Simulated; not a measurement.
# FeO (Fm-3m): which electronic and magnetic state is lowest

Aim: start FeO (Fm-3m) from several magnetic orders or shell fillings at one geometry and see which ends lowest.

The COD entry's cell or inner coordinates are ideal or old and differ from later refinements, so a difference from it is no clean test against experiment.

Program: an electronic-structure code. Level of theory: DFT PBE, scalar-relativistic, plane waves, PAW. These are calculated values, not measurements.

## 1. Starting point

Symmetry: Fm-3m, No. 225, cubic system. The conventional cell has a = 4.311 Å, b = 4.311 Å, c = 4.311 Å, α = 90.00°, β = 90.00°, γ = 90.00°. Around Fe (site symmetry m-3m) lie 6 O at 2.16 Å. O (site symmetry m-3m) is surrounded by 6 Fe at 2.16 Å.

Coordinates:

```xyz
2
Lattice="0.0000 2.1554 2.1554 2.1554 0.0000 2.1554 2.1554 2.1554 0.0000" Properties=species:S:1:pos:R:3 pbc="T T T"
Fe    0.0000    0.0000    0.0000
O     2.1554    2.1554    2.1554
```

The cell is the deposited one, not relaxed. At PBE, an earlier run found -0.29 GPa for this cell of 10.013 Å³/atom (14×14×14 mesh), no gap, moments in the atoms' spheres Fe 3.45; O 0.32 μB.

## 2. No spin polarisation

input.yaml reads:

```yaml
crystal:
  lattice:
    - [0.0, 2.1554001622, 2.1554001622]
    - [2.1554001622, 0.0, 2.1554001622]
    - [2.1554001622, 2.1554001622, 0.0]
  atoms:
    - { symbol: Fe, position: [0.0, 0.0, 0.0] }
    - { symbol: O, position: [0.5, 0.5, 0.5] }
basis:
  ecutwfc: 420
  ecutrho_ratio: 4
kpoints:
  mp_grid: { grid: [14, 14, 14] }
hamiltonian:
  xc: pbe
scf:
  occupations: { method: gaussian, width: 0.05 }
output:
  forces: true
  stress: true
  eigenvalues: true
```

Command:

```bash
dft run input.yaml --threads 4 --pin off --max-ram 9216MiB --backend cpu --events-out ev --progress --plain --runs-dir out
```

Standard output:

```text
Warning: RAYON_NUM_THREADS=4 ignored (pool sized by the plan → 4); use --threads N
Engine: dft, aarch64-unknown-linux-gnu
Pseudopotentials: kind: paw
Pseudopotential: Fe, paw, valence charge 16, recommended cutoff 420 eV (normal), Fe.paw
Pseudopotential: O, paw, valence charge 6, recommended cutoff 420 eV (normal), O.paw
Functional definition: PBE
  parameter kappa = 0.804
  parameter beta = 0.06672455060314922
  exchange = pbe_x(kappa = kappa, mu = beta*pi^2/3)
  correlation = pbe_c(beta = beta)
Crystal: 2 atoms, lattice volume = 20.027 Å³
Basis set: ecut = 420 eV, 387 PW (Γ), exchange–correlation on 48×48×48 points (8 copies of the dense FFT grid, shifted against one another)
Bands: 15, of which v1, the nominal top of the filled ones, is band 11 counted from 1 (10 counted from 0)
Symmetry: 48 space group operations
Space group: Fm-3m (ITA 225), of the structure as read, at distance tolerance 2.7e-5 Å
k-points: 104 of 2744
Non-local potential: Fe, projectors of the file, l = 0: 3, l = 1: 2, l = 2: 3, l = 3: 1
Non-local potential: O, projectors of the file, l = 0: 2, l = 1: 2, l = 2: 1
PAW form: soft (Blöchl's): semilocal exchange-correlation on the pseudo side does not see the compensation charge
PAW one-centre angular grid: Fe, 590 points (default); XC on 64 Gauss nodes
PAW one-centre angular grid: O, 110 points (default); XC on 64 Gauss nodes
Initial density: superposition of atomic densities (neutral atoms: chi_scale 0, normalization atom), corrected by the library's trained network
Initial wavefunctions: pseudopotential atomic-orbital guess
Functional: x = pbe(κ = 0.804, μ = 0.2195149727645171), c = pbe(β = 0.06672455060314922)
SCF iter   1: F=—  HF=-5045.685200 eV  |F-HF|=—  |Δ(HF+E_count)|=         —  Δρ=1.23e-2  dr2=3.91e-3  ethr=1.77e-3  ⟨swp⟩=3.6  Hψ=6707  notcnv=0
preconditioner: auto → none  [metal: Δε(μ)=0.003 eV  Ē_g=9.948 eV  σ=0.050 eV  W_gap=0.03  n_scr=8 (ndim 8)  ℏωp=31.0 eV  f_vac=0.000  D(μ)=9.83/eV (n_scr^D=282)  sad-step TF]
SCF iter   2: F=—  HF=-5045.685628 eV  |F-HF|=—  |Δ(HF+E_count)|=   4.28e-4  Δρ=6.60e-3  dr2=1.15e-3  ethr=1.78e-5  ⟨swp⟩=1.0  Hψ=2395  notcnv=0
SCF iter   3: F=—  HF=-5045.685801 eV  |F-HF|=—  |Δ(HF+E_count)|=   1.72e-4  Δρ=4.22e-4  dr2=1.31e-5  ethr=5.24e-6  ⟨swp⟩=1.0  Hψ=1560  notcnv=0
SCF iter   4: F=—  HF=-5045.685807 eV  |F-HF|=—  |Δ(HF+E_count)|=   6.15e-6  Δρ=1.59e-4  dr2=2.31e-6  ethr=5.97e-8  ⟨swp⟩=2.0  Hψ=2644  notcnv=0
SCF iter   5: F=—  HF=-5045.685807 eV  |F-HF|=—  |Δ(HF+E_count)|=   3.91e-7  Δρ=5.06e-5  dr2=1.88e-7  ethr=1.05e-8  ⟨swp⟩=2.2  Hψ=1917  notcnv=0
SCF iter   6: F=-5045.685807 eV  HF=-5045.685807 eV  |F-HF|=1.97e-9  |Δ(HF+E_count)|=   1.18e-8  Δρ=8.03e-6  dr2=4.16e-9  ethr=4.55e-10  ⟨swp⟩=5.0  Hψ=6664  notcnv=0
SCF 1 converged in 6 iterations: F = -5045.685807 eV  dr2 = 4.16e-9
SCF converged after 6 iterations
Free energy (F): -5045.685807 eV
Harris-Foulkes:  -5045.685807 eV  (|F-HF|=1.97e-9)
Internal energy: -5045.673534 eV  (E = F + TS)
E sigma→0 (E₀):  -5045.679671 eV
Entropy (-TS):   -0.012273 eV (-6.137 meV/atom)
Fermi energy:    13.903361 eV
--- Per-component energies (eV) ---
  E_band       = -262.332795
  E_kinetic    = 518.023234
  E_local      = -2600.888494  (includes V_loc(G=0)·N_el)
  E_nonlocal   = 274.511778
  E_hartree    = 1062.223951
  E_xc         = -187.816595
  E_vxc        = -240.841498  (∫ρ·V_xc dr)
  E_paw        = -1526.274381  (= ΣΔE_a)
  E_vpaw       = -337.592586  (= ΣTr[D̂ρ^β])
  E_aug_tail   = 0.003391  (compensation charges beyond the density's cutoff)
  E_ewald      = -2585.456418
  E_smearing   = -0.012273  (= −TS)
  E_closure    = 0.000000  (closes the sum)
  Σ components = -5045.685807   (vs F -5045.685807, Δ=0.00e0)
--- Forces (eV/Å), atoms counted from 1 ---
  atom   1  Fe    -0.00000000     0.00000000     0.00000000
  atom   2  O      0.00000000     0.00000000    -0.00000000
  max |Σ_I F_I| component: 1.04e-29 eV/Å
--- Stress (GPa, compression-positive) ---
      -26.116071       0.000000       0.000000
        0.000000     -26.116071      -0.000000
        0.000000      -0.000000     -26.116071
  P = ⅓ Tr σ = -26.1161 GPa (-261.161 kbar)
--- Band table (eV; the first three rows and the last of 104) ---
  k-point 0: bands = ["-72.8712", "-38.9508", "-38.9508", "-38.9508", "-6.5808", "10.2484", "10.2484", "10.2484", "12.6282", "12.6282", "12.6282", "13.1187", "13.1187", "14.8601", "29.9351"]
  k-point 1: bands = ["-72.8709", "-38.9538", "-38.9512", "-38.9512", "-6.5323", "9.8778", "10.0849", "10.0849", "12.6854", "12.6854", "12.7050", "13.2960", "13.2960", "15.1921", "29.2000"]
  k-point 2: bands = ["-72.8700", "-38.9622", "-38.9522", "-38.9522", "-6.3936", "9.0466", "9.7078", "9.7078", "12.8233", "12.8233", "12.8536", "13.7385", "13.7385", "15.9907", "27.7693"]
  k-point 103: bands = ["-72.8632", "-38.9929", "-38.9857", "-38.9737", "-5.3936", "7.4933", "7.9050", "8.1071", "13.0063", "13.4816", "13.8931", "13.9410", "14.6699", "22.3264", "23.5485"]
```

Run time: 0.69 s. Hardware: 4 threads of Arm Neoverse V1, shared host; peak memory 0.31 GiB.

Read off: volume 10.013 Å³/atom, pressure -26.12 GPa, metallic.

## 3. Antiferromagnetic, doubled cell, propagation vector (0, 0, 1/2)

input.yaml reads:

```yaml
crystal:
  lattice:
    - [0.0, 2.1554001622, 2.1554001622]
    - [2.1554001622, 0.0, 2.1554001622]
    - [4.3108003244, 4.3108003244, 0.0]
  atoms:
    - { symbol: Fe, position: [0.0, 0.0, 0.0], spin: 4.0 }
    - { symbol: O, position: [0.5, 0.5, 0.25] }
    - { symbol: Fe, position: [0.0, 0.0, 0.5], spin: -4.0 }
    - { symbol: O, position: [0.5, 0.5, 0.75] }
basis:
  ecutwfc: 420
  ecutrho_ratio: 4
kpoints:
  mp_grid: { grid: [14, 14, 7] }
hamiltonian:
  xc: pbe
scf:
  occupations: { method: gaussian, width: 0.05 }
output:
  forces: true
  stress: true
  eigenvalues: true
  populations: true
  write_density: true
  write_potential: true
  elf: true
  volumetric_format: npy
magnetization:
  spin_polarized: true
```

Command:

```bash
dft run input.yaml --threads 4 --pin off --max-ram 9216MiB --backend cpu --events-out ev --progress --plain --runs-dir out
```

Standard output:

```text
Warning: RAYON_NUM_THREADS=4 ignored (pool sized by the plan → 4); use --threads N
[... 9 set-up lines as earlier in the session ...]
Crystal: 4 atoms, lattice volume = 40.054 Å³
Basis set: ecut = 420 eV, 779 PW (Γ), exchange–correlation on 48×48×90 points (8 copies of the dense FFT grid, shifted against one another)
Bands: 32, of which v1, the nominal top of the filled ones, is band 22 counted from 1 (21 counted from 0)
Symmetry: 12 space group operations
Space group: R-3m (ITA 166), of the structure as read, at distance tolerance 3.4e-5 Å
Magnetic group: BNS 166.102 (UNI 1332), of the structure as read, at distance tolerance 3.4e-5 Å
k-points: 144 of 1372
[... 5 set-up lines as earlier in the session ...]
Initial density: superposition of atomic densities (chi_scale 0.1, normalization cell, long waves kept (reshape's long-wave potential 0.00 eV rms))
Starting moments: Σ|m| = 8 μB on 2 of 4 sites
Starting magnetic order: antiferromagnet; a translation exchanges its spin sublattices: spin-degenerate at every k-point
[... 2 set-up lines as earlier in the session ...]
the translation (0, 0, 0.5) carries every atom to within crystal.symmetry.tolerance of an atom of its element with the starting moment reversed, but both spin channels are solved: the dense FFT box has an odd point count along it
SCF iter   1: F=—  HF=-10093.789736 eV  |F-HF|=—  |Δ(HF+E_count)|=         —  Δρ=7.92e-2 (↑7.92e-2 ↓7.92e-2)  dr2=7.49e0  dr2_m=1.47e-1  M=0.000 μB ∫|m|=6.892 μB  β_m=0.30  ethr=3.10e-3  ⟨swp⟩=5.1  Hψ=32972  notcnv=0  defer=89
Mixer restart at iter 1: flushing history
preconditioner: auto → Kerker (q_TF=auto, 2.771 Å⁻¹)  [metal: Δε(μ)=0.004 eV  Ē_g=11.691 eV  σ=0.050 eV  W_gap=0.05  n_scr=16 (ndim 8)  ℏωp=31.0 eV  f_vac=0.000  D(μ)=5.59/eV (n_scr^D=90)]
spin=Collinear: Kerker preconditioning applied to the charge; magnetization (m = ρ↑ − ρ↓) channel mixes plain (no charge-response kernel on spin).
SCF iter   2: F=—  HF=-10093.789454 eV  |F-HF|=—  |Δ(HF+E_count)|=   2.81e-4  Δρ=3.32e-2 (↑3.32e-2 ↓3.32e-2)  dr2=1.31e0  dr2_m=5.45e-2  M=-0.000 μB ∫|m|=7.092 μB  β_m=0.38  ethr=3.10e-3  ⟨swp⟩=3.9  Hψ=20031  notcnv=0  defer=1382
SCF iter   3: F=—  HF=-10094.085276 eV  |F-HF|=—  |Δ(HF+E_count)|=   2.96e-1  Δρ=1.53e-2 (↑1.53e-2 ↓1.53e-2)  dr2=2.24e-1  dr2_m=1.58e-2  M=-0.000 μB ∫|m|=7.133 μB  β_m=0.65  ethr=2.97e-3  ⟨swp⟩=2.0  Hψ=12772  notcnv=0  defer=1366
SCF iter   4: F=—  HF=-10094.158835 eV  |F-HF|=—  |Δ(HF+E_count)|=   7.36e-2  Δρ=5.56e-3 (↑5.56e-3 ↓5.55e-3)  dr2=2.20e-2  dr2_m=1.13e-3  M=-0.000 μB ∫|m|=7.149 μB  β_m=0.80  ethr=5.09e-4  ⟨swp⟩=3.2  Hψ=16390  notcnv=0  defer=1364
SCF iter   5: F=—  HF=-10094.168896 eV  |F-HF|=—  |Δ(HF+E_count)|=   1.01e-2  Δρ=2.64e-3 (↑2.64e-3 ↓2.64e-3)  dr2=4.06e-3  dr2_m=4.55e-4  M=-0.000 μB ∫|m|=7.150 μB  β_m=0.87  ethr=4.99e-5  ⟨swp⟩=2.6  Hψ=15500  notcnv=0  defer=1348
SCF iter   6: F=—  HF=-10094.169912 eV  |F-HF|=—  |Δ(HF+E_count)|=   1.02e-3  Δρ=1.31e-3 (↑1.31e-3 ↓1.31e-3)  dr2=8.72e-4  dr2_m=1.75e-4  M=-0.000 μB ∫|m|=7.150 μB  β_m=0.94  ethr=9.22e-6  ⟨swp⟩=2.0  Hψ=17076  notcnv=0  defer=1348
SCF iter   7: F=—  HF=-10094.170294 eV  |F-HF|=—  |Δ(HF+E_count)|=   3.82e-4  Δρ=5.78e-4 (↑5.67e-4 ↓5.78e-4)  dr2=1.65e-4  dr2_m=3.89e-5  M=-0.000 μB ∫|m|=7.148 μB  β_m=0.97  ethr=1.98e-6  ⟨swp⟩=2.0  Hψ=16150  notcnv=0  defer=1348
SCF iter   8: F=—  HF=-10094.170370 eV  |F-HF|=—  |Δ(HF+E_count)|=   7.60e-5  Δρ=1.35e-4 (↑1.35e-4 ↓1.34e-4)  dr2=1.87e-5  dr2_m=7.74e-7  M=0.000 μB ∫|m|=7.149 μB  β_m=0.98  ethr=3.76e-7  ⟨swp⟩=2.0  Hψ=15030  notcnv=0  defer=1348
SCF iter   9: F=—  HF=-10094.170378 eV  |F-HF|=—  |Δ(HF+E_count)|=   8.39e-6  Δρ=1.11e-4 (↑8.67e-5 ↓1.11e-4)  dr2=9.71e-6  dr2_m=3.99e-7  M=-0.001 μB ∫|m|=7.149 μB  β_m=0.81  ethr=4.24e-8  ⟨swp⟩=2.0  Hψ=14594  notcnv=0  defer=1348
SCF iter  10: F=—  HF=-10094.170377 eV  |F-HF|=—  |Δ(HF+E_count)|=   1.55e-6  Δρ=5.41e-5 (↑5.41e-5 ↓3.07e-5)  dr2=1.88e-6  dr2_m=1.86e-7  M=0.000 μB ∫|m|=7.149 μB  β_m=0.79  ethr=2.21e-8  ⟨swp⟩=2.0  Hψ=14528  notcnv=0  defer=1348
SCF iter  11: F=—  HF=-10094.170377 eV  |F-HF|=—  |Δ(HF+E_count)|=         —  Δρ=1.67e-5 (↑1.67e-5 ↓9.81e-6)  dr2=2.33e-7  dr2_m=1.25e-8  M=0.000 μB ∫|m|=7.149 μB  β_m=0.79  ethr=4.28e-9  ⟨swp⟩=1.9  Hψ=10058  notcnv=0  defer=1348
Mixer restart at iter 11: flushing history
SCF iter  12: F=—  HF=-10094.170377 eV  |F-HF|=—  |Δ(HF+E_count)|=   3.34e-8  Δρ=1.60e-5 (↑1.45e-5 ↓1.60e-5)  dr2=2.08e-7  dr2_m=1.54e-8  M=-0.000 μB ∫|m|=7.149 μB  β_m=0.63  ethr=5.29e-10  ⟨swp⟩=2.0  Hψ=14594  notcnv=0  defer=1348
SCF iter  13: F=—  HF=-10094.170377 eV  |F-HF|=—  |Δ(HF+E_count)|=   1.04e-8  Δρ=5.35e-6 (↑4.16e-6 ↓5.35e-6)  dr2=1.28e-8  dr2_m=3.77e-9  M=0.000 μB ∫|m|=7.149 μB  β_m=0.82  ethr=4.73e-10  ⟨swp⟩=2.0  Hψ=11056  notcnv=0  defer=1348
SCF iter  14: F=—  HF=-10094.170377 eV  |F-HF|=—  |Δ(HF+E_count)|=   1.16e-8  Δρ=1.18e-5 (↑1.14e-5 ↓1.18e-5)  dr2=1.70e-7  dr2_m=2.02e-8  M=-0.000 μB ∫|m|=7.149 μB  β_m=0.83  ethr=2.91e-11  ⟨swp⟩=2.1  Hψ=13019  notcnv=0  defer=1348
SCF iter  15: F=-10094.170377 eV  HF=-10094.170377 eV  |F-HF|=4.63e-8  |Δ(HF+E_count)|=   2.72e-9  Δρ=8.00e-6 (↑5.87e-6 ↓8.00e-6)  dr2=5.14e-8  dr2_m=8.21e-9  M=0.000 μB ∫|m|=7.149 μB  ethr=2.91e-11  ⟨swp⟩=9.1  Hψ=59298  notcnv=0
SCF 1 converged in 15 iterations: F = -10094.170377 eV  dr2 = 5.14e-8
WARN: an SCF from ferromagnetic starting moments (-4.00, 0.00, -4.00, 0.00 Bohr magnetons, atom by atom) was not made, by what the run has read of turns of its moments that order reads lower: the deck asks for what bars it, or types moments that do (magnetization.spin_polarized, in the input reference, names some of the keys), or the run goes by scf.lower_state_search: light, the default, which as a rule tries one only behind a close that has lost an order of both signs, or on which an open d or half-filled 4f shell of a PAW file has lost a moment that was set nearer to Hund's than to what is left; or, under a Hubbard U, one that names an f shell that the input leaves bare beside given moments, or a larger moment for a shell of low spin that is given one. standard, with a start from the atoms, tries one behind each close (in a relaxation, ahead of its steps or at their end). To set out from that order, type those moments (crystal.atoms[].spin; where shells were raised to Hund's moment, beside crystal.symmetry.detect: false) under scf.lower_state_search: light. The bands of the close that named these starting moments, or of the one ahead of a search that led to it (under cold or Methfessel-Paxton smearing those of the Gaussian ahead of it) read a cost of -180.23 meV for the turn to them, carried on from a small turn (-180.23 by the pairs of d shells alone)
SCF converged after 15 iterations
Magnetization: 0.0001 μB (22.0000 up, 22.0000 down)
Absolute magnetization: 7.1500 μB (∫|ρ↑−ρ↓|, with the PAW one-centre terms)
Spin contamination: 3.6853 ħ² per cell (⟨S²⟩ above its minimum at these occupations)
Per-site moments (μB) at R_I (Å): [(3.2899253584456996, 0.8891025669075), (7.94401400704455e-7, 0.8891025669075), (-3.2898514842216415, 0.8891025669075), (7.944014008655154e-7, 0.8891025669075)]
Free energy (F): -10094.170377 eV
Harris-Foulkes:  -10094.170377 eV  (|F-HF|=4.63e-8)
Internal energy: -10094.164990 eV  (E = F + TS)
E sigma→0 (E₀):  -10094.167684 eV
Entropy (-TS):   -0.005387 eV (-1.347 meV/atom)
Fermi energy:    14.622115 eV
--- Per-component energies (eV) ---
  E_band       = -529.703815
  E_kinetic    = 1031.564701
  E_local      = -5203.087754  (includes V_loc(G=0)·N_el)
  E_nonlocal   = 558.762219
  E_hartree    = 2124.408725
  E_xc         = -375.965195
  E_vxc        = -482.113784  (∫ρ·V_xc dr)
  E_paw        = -3058.941633  (= ΣΔE_a)
  E_vpaw       = -683.656763  (= ΣTr[D̂ρ^β])
  E_aug_tail   = 0.006783  (compensation charges beyond the density's cutoff)
  E_ewald      = -5170.912835
  E_smearing   = -0.005387  (= −TS)
  E_closure    = -0.000000  (closes the sum)
  Σ components = -10094.170377   (vs F -10094.170377, Δ=0.00e0)
--- Forces (eV/Å), atoms counted from 1 ---
  atom   1  Fe    -0.00000000    -0.00000000     0.00000000
  atom   2  O     -0.00007365    -0.00007365     0.00007365
  atom   3  Fe     0.00000000    -0.00000000     0.00000000
  atom   4  O      0.00007365     0.00007365    -0.00007365
  max |Σ_I F_I| component: 0.00e0 eV/Å
--- Stress (GPa, compression-positive) ---
       -1.766469       3.344779      -3.344779
        3.344779      -1.766469      -3.344779
       -3.344779      -3.344779      -1.766469
  P = ⅓ Tr σ = -1.7665 GPa (-17.665 kbar)
--- Band table (eV; the first three rows and the last of 288) ---
  k-point 0 ↑: bands = ["-74.9982", "-71.0273", "-41.1441", "-41.0068", "-41.0068", "-37.1967", "-37.1571", "-37.1571", "-6.0133", "-4.8303", "6.1214", "8.5155", "8.5155", "10.9004", "10.9037", "10.9037", "11.3794", "11.4096", "11.4096", "12.4736", "12.4736", "14.5105", "14.5105", "14.8731", "15.0119", "16.5835", "16.5835", "18.8555", "23.5300", "27.4979", "27.4979", "29.8255"]
  k-point 1 ↑: bands = ["-74.9982", "-71.0273", "-41.1440", "-41.0068", "-41.0068", "-37.1967", "-37.1571", "-37.1571", "-5.9620", "-4.8983", "6.2917", "8.5710", "8.5710", "10.4071", "10.6821", "10.6821", "11.4242", "11.4242", "11.4989", "12.6855", "12.6855", "14.4931", "14.4931", "14.8340", "15.3607", "16.5201", "16.5201", "18.8298", "23.6396", "27.7098", "27.7098", "29.1107"]
  k-point 2 ↑: bands = ["-74.9982", "-71.0273", "-41.1440", "-41.0068", "-41.0068", "-37.1969", "-37.1571", "-37.1571", "-5.8151", "-5.0820", "6.7775", "8.7231", "8.7231", "9.4883", "10.2617", "10.2617", "11.4500", "11.4500", "11.5657", "13.0754", "13.0754", "14.4537", "14.4537", "14.7023", "16.2096", "16.3679", "16.3679", "18.6193", "24.0738", "27.7254", "28.3126", "28.3126"]
  k-point 143 ↓: bands = ["-74.9943", "-71.0224", "-41.1374", "-41.0381", "-41.0321", "-37.1959", "-37.1882", "-37.1880", "-4.7708", "-4.7660", "7.3247", "7.3770", "8.0020", "8.2123", "8.6463", "8.7806", "11.5926", "12.0136", "12.0731", "12.8745", "13.0881", "14.7997", "14.9700", "15.1465", "16.2895", "16.4927", "22.2603", "22.3944", "22.8272", "23.5337", "23.8464", "24.1975"]
--- Löwdin populations: 4 sites ---
  site symbol       q [e]    m [muB]
     0     Fe     14.9177     3.4356
     1      O      6.9651    -0.0000
     2     Fe     14.9178    -3.4355
     3      O      6.9651    -0.0000
  spilling = 0.005326 (of n_electrons = 44.000000)
```

Caution: the run may have ended on a state that is not the lowest.

It took 14 s on 4 threads of Arm Neoverse V1, shared host; peak memory 0.59 GiB.

Result: volume 10.013 Å³/atom, pressure -1.77 GPa, a metal on this mesh, moments in the atoms' spheres Fe 3.29, -3.29 μB.

Spin moments on the atoms, as numbers (put along z; the direction is arbitrary without spin–orbit coupling):

```csv
atom,x (μB),y (μB),z (μB)
Fe1,0.00,0.00,3.29
Fe3,0.00,0.00,-3.29
```

Density in a lattice plane of the grid's cell (edges 3.05 and 6.10 Å, at 0.000 of the third edge), which holds Fe.

Values in e/Å³, 12 rows by 6 columns:
```
 8.15  7.14  0.66  0.16  0.17  0.85
 0.32  0.58  0.32  0.17  0.16  0.17
 0.15  0.16  0.16  0.14  0.16  0.16
 0.36  0.17  0.16  0.17  0.32  0.66
 7.56  0.74  0.17  0.16  0.67  7.23
33.53  7.82  0.33  0.14  0.33  7.82
 7.56  7.23  0.67  0.16  0.17  0.74
 0.36  0.66  0.32  0.17  0.16  0.17
 0.15  0.16  0.16  0.14  0.16  0.16
 0.32  0.17  0.16  0.17  0.32  0.58
 8.15  0.85  0.17  0.16  0.66  7.14
35.84  7.95  0.32  0.14  0.32  7.95
```
Columns run along the first of these edges and rows up along the second, over one cell in 6 and 12 even steps from the bottom left corner. Atoms in the plane (fractional): Fe at (0.00, 0.00), Fe at (1.00, 0.50).

ELF in the same plane.

Values, 12 rows by 6 columns:
```
0.58 0.56 0.20 0.12 0.12 0.21
0.12 0.17 0.12 0.12 0.18 0.12
0.09 0.11 0.11 0.09 0.11 0.11
0.13 0.12 0.18 0.12 0.12 0.17
0.58 0.21 0.11 0.12 0.21 0.57
0.88 0.56 0.12 0.10 0.12 0.56
0.58 0.57 0.21 0.12 0.11 0.21
0.13 0.17 0.12 0.12 0.18 0.12
0.09 0.11 0.11 0.09 0.11 0.11
0.12 0.12 0.18 0.12 0.12 0.17
0.58 0.21 0.12 0.12 0.20 0.56
0.89 0.56 0.11 0.10 0.11 0.56
```
Columns run along the first of these edges and rows up along the second, over one cell in 6 and 12 even steps from the bottom left corner. Atoms in the plane (fractional): Fe at (0.00, 0.00), Fe at (1.00, 0.50).

Both are smooth fields of the valence electrons: close to the nuclei they are not physical.

Spin density (up less down) in a lattice plane of the grid's cell (edges 3.05 and 6.10 Å, at 0.000 of the third edge), which holds Fe.

Ten even steps from '0' (-8.34 e/Å³) to '9' (8.98 e/Å³):
```
776544444455
555544444445
445444444444
444444444444
444444444444
444444444444
444444444444
444444444443
234444444432
013444444431
223444444443
434444444444
444444444444
444444444444
444444444444
444444444444
444444444454
554444444555
755444444567
985544444558
```
Columns run along the first of these edges and rows up along the second, over one cell in 12 and 20 even steps from the bottom left corner. Atoms in the plane (fractional): Fe at (0.00, 0.00), Fe at (1.00, 0.50).

The highest ELF values outside the cores: 0.82 in the shell around O, 0.6 Å from O.

ELF in the plane through atom 1 (Fe) and two of its nearest O neighbours, 7.2 Å on a side, that atom in the middle and its first bond to the right.

Ten even steps from ' ' (0.09) to '@' (0.89):
```
    ::**%%%%##==..    ::::..    ..==##%%##**::    
                      ......                      
++    ..----::    ::**%%%%%%**::    ::----..  ..++
%%..  ==##%%**::  ==%%##++%%%%==  ::**%%##==  ..##
%%::  ==%%@@##--  ==@@##==##%%==  --##@@%%==  ::%%
++..  ::====--..  ::##%%%%%%##--  ..--====::  ..++
..                  ..::----..                  ..
    ..==**##**--        ....    ..--**##**==..    
..  ==%%%%%%@@%%::  ::++**++::  ::%%%%%%%%%%==  ..
::  **@@++--##%%--  ==%%@@%%==  --%%##--++@@**  ::
..  ==%%%%%%%%%%::  ::++**++::  ::%%@@%%%%%%==  ..
    ..==**##**--..    ....        --**##**==..    
..                  ..----::..                  ..
++..  ::====--..  --##%%%%%%##::  ..--====::  ..++
%%::  ==%%@@##--  ==%%##==##@@==  --##@@%%==  ::%%
##..  ==##%%**::  ==%%%%++##%%==  ::**%%##==  ..%%
++..  ..----::    ::**%%%%%%**::    ::----..    ++
                      ......                      
    ::**##%%##==..    ..::::    ..==##%%%%**::    
```
Atoms in the plane (Å from the middle): O (2.2, 0.0), O (0.0, 2.2), Fe (2.2, 2.2), O (0.0, -2.2), Fe (2.2, -2.2), O (-2.2, 0.0), Fe (0.0, 0.0), Fe (-2.2, 2.2), Fe (-2.2, -2.2).

[end of part 1 of 2]
